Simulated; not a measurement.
**Molecular dynamics of Na11Ge4S14, charge -1**

input.yaml

```yaml
crystal:
  lattice:
    - [4.623617, -5.319911, 0.0]
    - [4.623617, 5.319911, 0.0]
    - [-3.974823, 0.0, 14.808354]
  atoms:
    - { symbol: Na, position: [0.0298279, 0.7381516, 0.4260272] }
    - { symbol: Na, position: [0.2618484, 0.970172, 0.0739728] }
    - { symbol: Na, position: [0.970172, 0.2618484, 0.5739728] }
    - { symbol: Na, position: [0.7381516, 0.029828, 0.9260272] }
    - { symbol: Na, position: [0.4917798, 0.0482865, 0.6374609] }
    - { symbol: Na, position: [0.9517135, 0.5082202, 0.8625391] }
    - { symbol: Na, position: [0.5781031, 0.4218969, 0.25] }
    - { symbol: Na, position: [0.4218969, 0.5781031, 0.75] }
    - { symbol: Na, position: [0.5, 0.5, 0.0] }
    - { symbol: Na, position: [0.5082202, 0.9517135, 0.3625391] }
    - { symbol: Na, position: [0.0482865, 0.4917798, 0.1374609] }
    - { symbol: Ge, position: [0.7612916, 0.9245198, 0.1387795] }
    - { symbol: Ge, position: [0.0754802, 0.2387084, 0.3612206] }
    - { symbol: Ge, position: [0.2387084, 0.0754802, 0.8612206] }
    - { symbol: Ge, position: [0.9245198, 0.7612916, 0.6387794] }
    - { symbol: S, position: [0.2060051, 0.6895565, 0.6050207] }
    - { symbol: S, position: [0.7939949, 0.3104435, 0.3949794] }
    - { symbol: S, position: [0.1337269, 0.2601373, 0.972907] }
    - { symbol: S, position: [0.7398628, 0.8662731, 0.527093] }
    - { symbol: S, position: [0.8662731, 0.7398628, 0.027093] }
    - { symbol: S, position: [0.2601372, 0.1337269, 0.472907] }
    - { symbol: S, position: [0.243737, 0.4935353, 0.3209213] }
    - { symbol: S, position: [0.5064647, 0.756263, 0.1790787] }
    - { symbol: S, position: [0.756263, 0.5064647, 0.6790787] }
    - { symbol: S, position: [0.4935353, 0.243737, 0.8209213] }
    - { symbol: S, position: [0.038436, 0.961564, 0.25] }
    - { symbol: S, position: [0.961564, 0.038436, 0.75] }
    - { symbol: S, position: [0.6895565, 0.2060051, 0.1050206] }
    - { symbol: S, position: [0.3104435, 0.7939949, 0.8949794] }
total_charge: -1
basis:
  ecutwfc: 420.0
kpoints:
  mp_grid: { grid: [2, 2, 1] }
hamiltonian:
  xc: pbe
scf:
  occupations: { method: fermi_dirac, width: 0.05 }
  lower_state_search: "off"
md:
  timestep: 2
  n_steps: 230
  ensemble: nvt_nose_hoover
  temperature: 1200.0
  initial_velocities: maxwell_boltzmann
  seed: 962294
  nose_hoover: { tau: 100.0, chain_length: 3 }
```

Command:

```bash
$ dft run input.yaml --threads 2 --pin off --max-ram 5120MiB --backend cpu --events-out ev --progress --plain --runs-dir out
```

It starts from an unrelaxed structure (largest force component 0.65 eV/Å).

Output, in part (step lines):

```
md step     0: t =     0.00 fs  T =  1200.0 K  F+E_penalty+E_count = -46181.22546407 eV  E_kin = 4.343136 eV  conserved = -46176.88232811 eV  (10 SCF iters)
md step     1: t =     2.00 fs  T =  1198.1 K  F+E_penalty+E_count = -46181.21870635 eV  E_kin = 4.336416 eV  conserved = -46176.88229126 eV  (8 SCF iters)
md step     2: t =     4.00 fs  T =  1188.4 K  F+E_penalty+E_count = -46181.18341263 eV  E_kin = 4.301204 eV  conserved = -46176.88221808 eV  (8 SCF iters)
md step     3: t =     6.00 fs  T =  1171.2 K  F+E_penalty+E_count = -46181.12082460 eV  E_kin = 4.238773 eV  conserved = -46176.88210575 eV  (8 SCF iters)
md step     4: t =     8.00 fs  T =  1146.9 K  F+E_penalty+E_count = -46181.03286614 eV  E_kin = 4.151095 eV  conserved = -46176.88195189 eV  (8 SCF iters)
md step     5: t =    10.00 fs  T =  1116.5 K  F+E_penalty+E_count = -46180.92216226 eV  E_kin = 4.040859 eV  conserved = -46176.88175429 eV  (3 SCF iters)
md step     6: t =    12.00 fs  T =  1080.7 K  F+E_penalty+E_count = -46180.79202889 eV  E_kin = 3.911450 eV  conserved = -46176.88151598 eV  (3 SCF iters)
md step     7: t =    14.00 fs  T =  1040.8 K  F+E_penalty+E_count = -46180.64641621 eV  E_kin = 3.766884 eV  conserved = -46176.88124631 eV  (3 SCF iters)
[... lines left out ...]
md step   230: t =   460.00 fs  T =  1344.5 K  F+E_penalty+E_count = -46176.25630509 eV  E_kin = 4.866000 eV  conserved = -46176.87634524 eV  (8 SCF iters)
```

The steps, from the saved trajectory:

| time (fs) | T (K) | potential energy less start (eV) | conserved less start (meV/atom) |
| --- | --- | --- | --- |
| 0 | 1200 | 0.000 | 0.00 |
| 14 | 1041 | 0.579 | 0.04 |
| 28 | 752 | 1.645 | 0.09 |
| 42 | 638 | 2.107 | 0.07 |
| 56 | 594 | 2.355 | 0.05 |
| 70 | 553 | 2.631 | 0.09 |
| 84 | 614 | 2.580 | 0.06 |
| 98 | 636 | 2.697 | 0.07 |
| 112 | 652 | 2.826 | 0.10 |
| 126 | 788 | 2.504 | 0.09 |
| 140 | 977 | 1.992 | 0.05 |
| 154 | 991 | 2.104 | 0.07 |
| 168 | 901 | 2.569 | 0.10 |
| 182 | 871 | 2.813 | 0.10 |
| 196 | 900 | 2.861 | 0.09 |
| 210 | 927 | 2.939 | 0.12 |
| 224 | 1029 | 2.768 | 0.08 |
| 238 | 1051 | 2.901 | 0.12 |
| 252 | 1087 | 2.987 | 0.10 |
| 266 | 1054 | 3.318 | 0.11 |
| 280 | 965 | 3.835 | 0.14 |
| 294 | 1001 | 3.898 | 0.16 |
| 308 | 1200 | 3.397 | 0.08 |
| 322 | 1167 | 3.738 | 0.13 |
| 336 | 1039 | 4.390 | 0.13 |
| 350 | 938 | 4.926 | 0.19 |
| 364 | 1060 | 4.665 | 0.08 |
| 378 | 977 | 5.166 | 0.15 |
| 392 | 923 | 5.540 | 0.19 |
| 406 | 1113 | 5.058 | 0.13 |
| 420 | 1202 | 4.964 | 0.21 |
| 434 | 1411 | 4.425 | 0.15 |
| 448 | 1448 | 4.481 | 0.16 |

All steps were run. The conserved energy stayed within 0.24 meV per atom of its start (net change 0.21 meV per atom), so the integration is sound. A run of 0.46 ps of so small a system gives no equilibrium averages. Limits of this set-up: no spin, though dangling bonds at a vacancy may carry it, a small cell, in which the defect meets its images, a typed lattice constant that wasn't relaxed here, charged cell in a uniform background, uncorrected.

Mean squared displacements from the first frame to the last, about the centre of mass: Na 2.46 Å², Ge 0.49 Å², S 1.15 Å².

Last frame:

```xyz
29
Lattice="4.6236 -5.3199 0.0000 4.6236 5.3199 0.0000 -3.9748 0.0000 14.8084" Properties=species:S:1:pos:R:3
Na 1.550 4.798 6.283
Na 4.955 2.405 2.647
Na 3.083 -1.369 7.879
Na 0.162 -5.922 14.128
Na -1.039 -2.966 9.646
Na 3.159 -2.434 12.496
Na 2.656 0.072 3.828
Na 0.558 0.723 9.970
Na 5.201 -0.160 -0.756
Na 4.814 2.608 5.966
Na 0.442 2.933 2.547
Ge 7.418 -0.159 2.331
Ge 0.263 1.166 5.594
Ge -1.663 -0.834 12.470
Ge 5.256 -0.224 9.350
S 1.345 3.291 8.233
S 3.054 -2.629 5.199
S -1.493 0.695 14.069
S 4.550 1.137 7.679
S 7.447 -2.126 1.380
S 0.125 -0.159 7.385
S 2.065 2.167 5.059
S 5.372 0.050 3.191
S 3.661 -0.344 10.784
S 0.582 -1.263 11.889
S 4.261 4.732 4.006
S 2.656 -4.775 10.641
S 3.855 -3.926 0.961
S 1.678 2.773 12.467
```

Run time: 19 min on 2 threads of Intel(R) Xeon(R) 6975P-C (Granite Rapids), on a shared host, peak memory 1.8 GiB.
